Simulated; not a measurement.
# AlF₂H₆NSi₂: single points with varied inputs, part 2 of 2

Gaussian basis; the settings change from run to run. The steps go on from the part before.

## (7) rPW86-PBE/pcseg-2

This run has charge -1, multiplicity 2, restricted open-shell orbitals, density fitting with cc-pVTZ-jkfit.

in.yaml

```yaml
crystal:
  periodic: [false, false, false]
  atoms:
    - {symbol: F, position_ang: [2.185116, -2.206785, 0.231752]}
    - {symbol: Al, position_ang: [0.887167, -1.467883, 0.902326]}
    - {symbol: F, position_ang: [0.353949, -1.998595, 2.356344]}
    - {symbol: N, position_ang: [0.081741, -0.129873, 0.079241]}
    - {symbol: Si, position_ang: [-1.415307, 0.539727, 0.670875]}
    - {symbol: Si, position_ang: [0.743354, 0.588428, -1.364873]}
    - {symbol: H, position_ang: [-2.098564, -0.462242, 1.526530]}
    - {symbol: H, position_ang: [-2.281243, 0.882281, -0.489818]}
    - {symbol: H, position_ang: [-1.182334, 1.779003, 1.458293]}
    - {symbol: H, position_ang: [2.193985, 0.284487, -1.444000]}
    - {symbol: H, position_ang: [0.067012, 0.074620, -2.585045]}
    - {symbol: H, position_ang: [0.541925, 2.061733, -1.307826]}
basis:
  gaussian: {orbitals: pcseg-2, fitting: {mean_field: cc-pVTZ-jkfit}}
total_charge: -1
magnetization: {spin_polarized: false, initial_magnetization: 1}
hamiltonian: {xc: {name: rPW86-PBE}}
output: {forces: true}
```

Started as:

```sh
$ dft run in.yaml --threads 4 --pin off --events-out ev --progress --plain --max-ram 11315MiB
```

Output, shortened:

```text
Functional definition: rPW86-PBE
  name "rPW86-PBE"
  cite "Murray, Lee & Langreth, J. Chem. Theory Comput. 5, 2754 (2009) doi:10.1021/ct900365q"
  cite "Perdew, Burke & Ernzerhof, Phys. Rev. Lett. 77, 3865 (1996) doi:10.1103/PhysRevLett.77.3865"
  parent pbe
[...]
780 factors; integrals over basis functions are off by at most 8.2e-1 eV
[...]
mean field -29420.06830185 eV, -1081.1675684546 hartree, gradient 1.3e-5 eV, S^2 0.750000; 3 other end points of the search recorded, 0 dependent functions left out
[...]
reference -29420.06846658 eV, -1081.1675745081 hartree; 37, 36 occupied and 239, 240 virtual orbitals, 780 factors
Total energy: -29420.06846658 eV, -1081.1675745081 hartree
Atom 0 at     2.185116    -2.206785     0.231752 Å, force     1.372724    -0.814322    -0.705522 eV/Å
Atom 1 at     0.887167    -1.467883     0.902326 Å, force    -0.093843     0.144415    -0.100143 eV/Å
Atom 2 at     0.353949    -1.998595     2.356344 Å, force    -0.537839    -0.565628     1.563812 eV/Å
Atom 3 at     0.081741    -0.129873     0.079241 Å, force    -0.484145     0.806700    -0.496190 eV/Å
Atom 4 at    -1.415307     0.539727     0.670875 Å, force     0.088658    -0.084372    -0.055407 eV/Å
Atom 5 at     0.743354     0.588428    -1.364873 Å, force    -0.017593    -0.034226     0.129738 eV/Å
Atom 6 at    -2.098564    -0.462242     1.526530 Å, force    -0.150775    -0.054812     0.104678 eV/Å
Atom 7 at    -2.281243     0.882281    -0.489818 Å, force    -0.241283     0.122852    -0.057627 eV/Å
Atom 8 at    -1.182334     1.779003     1.458293 Å, force    -0.108934     0.210980     0.125183 eV/Å
Atom 9 at     2.193985     0.284487    -1.444000 Å, force     0.169009     0.020419    -0.086112 eV/Å
Atom 10 at     0.067012     0.074620    -2.585045 Å, force    -0.030065     0.021217    -0.265839 eV/Å
Atom 11 at     0.541925     2.061733    -1.307826 Å, force     0.034086     0.226778    -0.156571 eV/Å
Dipole moment:    -0.163839     0.274538    -0.168768 e Å
```

Run time: 19 s. Hardware: 4 threads of Intel Xeon Platinum 8259CL at 2.50GHz, shared host; peak memory 0.79 GiB.

Largest force 1.748 eV/Å.

## (8) CAM-B3LYP/aug-cc-pVDZ

Set apart from the defaults: a point charge of 1.00 e beside it, D3(BJ) dispersion.

Edit in.yaml of step 7 so:

```diff
@@ -16,6 +16,4 @@
 basis:
-  gaussian: {orbitals: pcseg-2, fitting: {mean_field: cc-pVTZ-jkfit}}
-total_charge: -1
-magnetization: {spin_polarized: false, initial_magnetization: 1}
-hamiltonian: {xc: {name: rPW86-PBE}}
+  gaussian: {orbitals: aug-cc-pVDZ, point_charges: [{charge: 1.00, position_ang: [4.862, -0.992, 0.158]}]}
+hamiltonian: {xc: {name: CAM-B3LYP}, dispersion: d3bj}
 output: {forces: true}
```

The command is unchanged.

Output, shortened:

```text
Functional definition: CAM-B3LYP
  name "CAM-B3LYP"
  cite "Yanai, Tew & Handy, Chem. Phys. Lett. 393, 51 (2004) doi:10.1016/j.cplett.2004.06.011"
  cite "Iikura, Tsuneda, Yanai & Hirao, J. Chem. Phys. 115, 3540 (2001) doi:10.1063/1.1383587"
  cite "Becke, Phys. Rev. A 38, 3098 (1988) doi:10.1103/PhysRevA.38.3098"
  cite "Lee, Yang & Parr, Phys. Rev. B 37, 785 (1988) doi:10.1103/PhysRevB.37.785"
  cite "Vosko, Wilk & Nusair, Can. J. Phys. 58, 1200 (1980) doi:10.1139/p80-159"
[...]
  # Exact exchange under (alpha + beta erf(omega r))/r, Becke's under what is left of 1/r.
[...]
1979 factors; integrals over basis functions are off by at most 5.8e-4 eV
826 factors; integrals over basis functions are off by at most 6.5e-6 eV
[...]
Atom 2 at     0.353949    -1.998595     2.356344 Å, force     0.071329    -0.243288     0.482274 eV/Å
Atom 3 at     0.081741    -0.129873     0.079241 Å, force     0.930936    -0.486688    -0.006848 eV/Å
Atom 4 at    -1.415307     0.539727     0.670875 Å, force    -1.237293     0.460097     0.524732 eV/Å
Atom 5 at     0.743354     0.588428    -1.364873 Å, force    -0.378866     0.479389    -0.677868 eV/Å
Atom 6 at    -2.098564    -0.462242     1.526530 Å, force     0.051954    -0.074979     0.006109 eV/Å
Atom 7 at    -2.281243     0.882281    -0.489818 Å, force     0.076961    -0.025336    -0.092951 eV/Å
Atom 8 at    -1.182334     1.779003     1.458293 Å, force     0.119369     0.027188    -0.004357 eV/Å
Atom 9 at     2.193985     0.284487    -1.444000 Å, force     0.380692    -0.106802     0.065438 eV/Å
Atom 10 at     0.067012     0.074620    -2.585045 Å, force     0.105219    -0.071325    -0.023875 eV/Å
Atom 11 at     0.541925     2.061733    -1.307826 Å, force     0.126815     0.014167     0.034832 eV/Å
Dipole moment:    -0.648759     0.338056    -0.159184 e Å
```

It took 8 s on 4 threads of Intel Xeon Platinum 8259CL at 2.50GHz, shared host; peak memory 1 GiB.

Largest force 1.800 eV/Å, dipole 3.60 D.

## (9) RPA/aug-pcseg-2

Set apart from the defaults: charge +1, multiplicity 2, restricted open-shell orbitals, atoms shaken by 0.08 Å, correlated electrons set to outside_noble_gas, high accuracy.

in.yaml

```yaml
crystal:
  periodic: [false, false, false]
  atoms:
    - {symbol: F, position_ang: [1.947786, -2.188580, 0.271402]}
    - {symbol: Al, position_ang: [0.807849, -1.377456, 0.853700]}
    - {symbol: F, position_ang: [0.341513, -2.084063, 2.362917]}
    - {symbol: N, position_ang: [0.040408, -0.213372, 0.037396]}
    - {symbol: Si, position_ang: [-1.449943, 0.484632, 0.798552]}
    - {symbol: Si, position_ang: [0.680140, 0.534851, -1.331880]}
    - {symbol: H, position_ang: [-2.072517, -0.556645, 1.488068]}
    - {symbol: H, position_ang: [-2.290150, 0.808048, -0.518115]}
    - {symbol: H, position_ang: [-1.299132, 1.739725, 1.426259]}
    - {symbol: H, position_ang: [2.205858, 0.220601, -1.361448]}
    - {symbol: H, position_ang: [-0.026312, 0.199861, -2.610718]}
    - {symbol: H, position_ang: [0.662193, 2.048371, -1.254812]}
basis:
  gaussian: {orbitals: aug-pcseg-2}
total_charge: 1
magnetization: {spin_polarized: false, initial_magnetization: 1}
hamiltonian: {xc: {name: HF}}
correlation: {method: rpa, electrons: outside_noble_gas}
accuracy: high
```

The command is unchanged.

Output, shortened:

```text
Functional definition: HF
  name "HF"
  cite "Fock, Z. Phys. 61, 126 (1930) doi:10.1007/BF01340294"
  parent pbe
[...]
6666 factors; integrals over basis functions are off by at most 3.5e-9 eV
[...]
mean field -29294.88339216 eV, -1076.5671078768 hartree, gradient 2.6e-8 eV, S^2 0.750000; 5 other end points of the search recorded, 0 dependent functions left out
[...]
18 core orbitals not correlated: weight in the atoms' cores, before any rotation towards them, 0.999 or more for the frozen orbitals, at most 0.000 for the correlated occupied ones
reference -29294.88339216 eV, -1076.5671078768 hartree; 18, 17 occupied and 390, 391 virtual orbitals, 6666 factors
Total energy: -29327.36215912 eV, -1077.7606805476 hartree
```

It took 5 min on 4 threads of Intel Xeon Platinum 8259CL at 2.50GHz, shared host; peak memory 7.7 GiB.

## (10) rPW86-PBE/def2-TZVPP

This run has charge +1, multiplicity 2.

in.yaml

```yaml
crystal:
  periodic: [false, false, false]
  atoms:
    - {symbol: F, position_ang: [2.185116, -2.206785, 0.231752]}
    - {symbol: Al, position_ang: [0.887167, -1.467883, 0.902326]}
    - {symbol: F, position_ang: [0.353949, -1.998595, 2.356344]}
    - {symbol: N, position_ang: [0.081741, -0.129873, 0.079241]}
    - {symbol: Si, position_ang: [-1.415307, 0.539727, 0.670875]}
    - {symbol: Si, position_ang: [0.743354, 0.588428, -1.364873]}
    - {symbol: H, position_ang: [-2.098564, -0.462242, 1.526530]}
    - {symbol: H, position_ang: [-2.281243, 0.882281, -0.489818]}
    - {symbol: H, position_ang: [-1.182334, 1.779003, 1.458293]}
    - {symbol: H, position_ang: [2.193985, 0.284487, -1.444000]}
    - {symbol: H, position_ang: [0.067012, 0.074620, -2.585045]}
    - {symbol: H, position_ang: [0.541925, 2.061733, -1.307826]}
basis:
  gaussian: {orbitals: def2-TZVPP}
total_charge: 1
magnetization: {spin_polarized: true, initial_magnetization: 1}
hamiltonian: {xc: {name: rPW86-PBE}}
```

Launched as before.

Output:

```text
Functional definition: rPW86-PBE
  name "rPW86-PBE"
  cite "Murray, Lee & Langreth, J. Chem. Theory Comput. 5, 2754 (2009) doi:10.1021/ct900365q"
  cite "Perdew, Burke & Ernzerhof, Phys. Rev. Lett. 77, 3865 (1996) doi:10.1103/PhysRevLett.77.3865"
  parent pbe
  exchange = rpw86_x
  correlation = pbe_c
1666 factors; their error is unknown
mean field evaluation 1: about -29379.8522 eV, gradient 9.4e1 eV
mean field evaluation 2: about -29175.1416 eV, gradient 2.3e2 eV
mean field evaluation 4: about -29393.1054 eV, gradient 6.1e1 eV
mean field evaluation 8: about -29409.4948 eV, gradient 1.6e0 eV
mean field evaluation 16: about -29409.4761 eV, gradient 6.5e-3 eV
mean field evaluation 32: about -29406.8165 eV, gradient 5.7e0 eV
mean field -29409.47613835 eV, -1080.7783136256 hartree, gradient 4.8e-5 eV, S^2 0.753752; 4 other end points of the search recorded, 0 dependent functions left out
reference -29409.47628068 eV, -1080.7783188560 hartree; 36, 35 occupied and 267, 268 virtual orbitals, 1666 factors
Total energy: -29409.47628068 eV, -1080.7783188560 hartree
```

Wall time 17 s (4 threads of Intel Xeon Platinum 8259CL at 2.50GHz, shared host); peak memory 0.89 GiB.

⟨S²⟩ 0.754.

## (11) The runs in one table

| level | charge | multiplicity | geometry | functions | energy (eV) | time |
| --- | --- | --- | --- | --- | --- | --- |
| RPBE/6-31++G** | 0 | 3 | shaken | 162 | -29370.400 | 9.5 s |
| LC-wPBE/pcseg-2 | 1 | 2 | shaken | 276 | -29362.871 | 8 s |
| PBEsol/6-31++G** | 0 | 1 | relaxed | 162 | -29294.901 | 3.8 s |
| r2SCAN0/6-31++G** | 0 | 1 | relaxed | 162 | -29372.568 | 8.5 s |
| BHLYP/pcseg-2 | 0 | 1 | relaxed | 276 | -29427.697 | 4.2 s |
| rPW86-PBE/pcseg-2 | -1 | 2 | relaxed | 276 | -29420.068 | 19 s |
| CAM-B3LYP/aug-cc-pVDZ | 0 | 1 | relaxed, point charge | 204 | -29379.235 | 8 s |
| RPA/aug-pcseg-2 | 1 | 2 | shaken | 426 | -29327.362 | 5 min |
| rPW86-PBE/def2-TZVPP | 1 | 2 | relaxed | 303 | -29409.476 | 17 s |

## (12) Outcome

The summary covers parts 1 to 2.

```
                                         quantity                    value
                                             runs                        9
                                         quickest  PBEsol/6-31++G**, 3.8 s
                                          slowest   RPA/aug-pcseg-2, 5 min
spread of total energies, same state and geometry                 132.8 eV
                  dipole, same state and geometry           1.56 to 1.56 D
```

**Reading.** RPA/aug-pcseg-2 took 80 times as long as PBEsol/6-31++G**. The jobs differ in tasks and options as well as level. The totals spread over 133 eV; they can't be compared across methods or bases. Some of these runs are scalar-relativistic and others not, which shifts the totals of all-electron atoms past neon by several eV an atom and more; core potentials, where a basis has them, take the core out of the total altogether. At the PBE0-D4/def2-TZVP geometry and in the same state, the sound runs without point charges leave forces up to 0.95 eV/Å (PBEsol/6-31++G**).
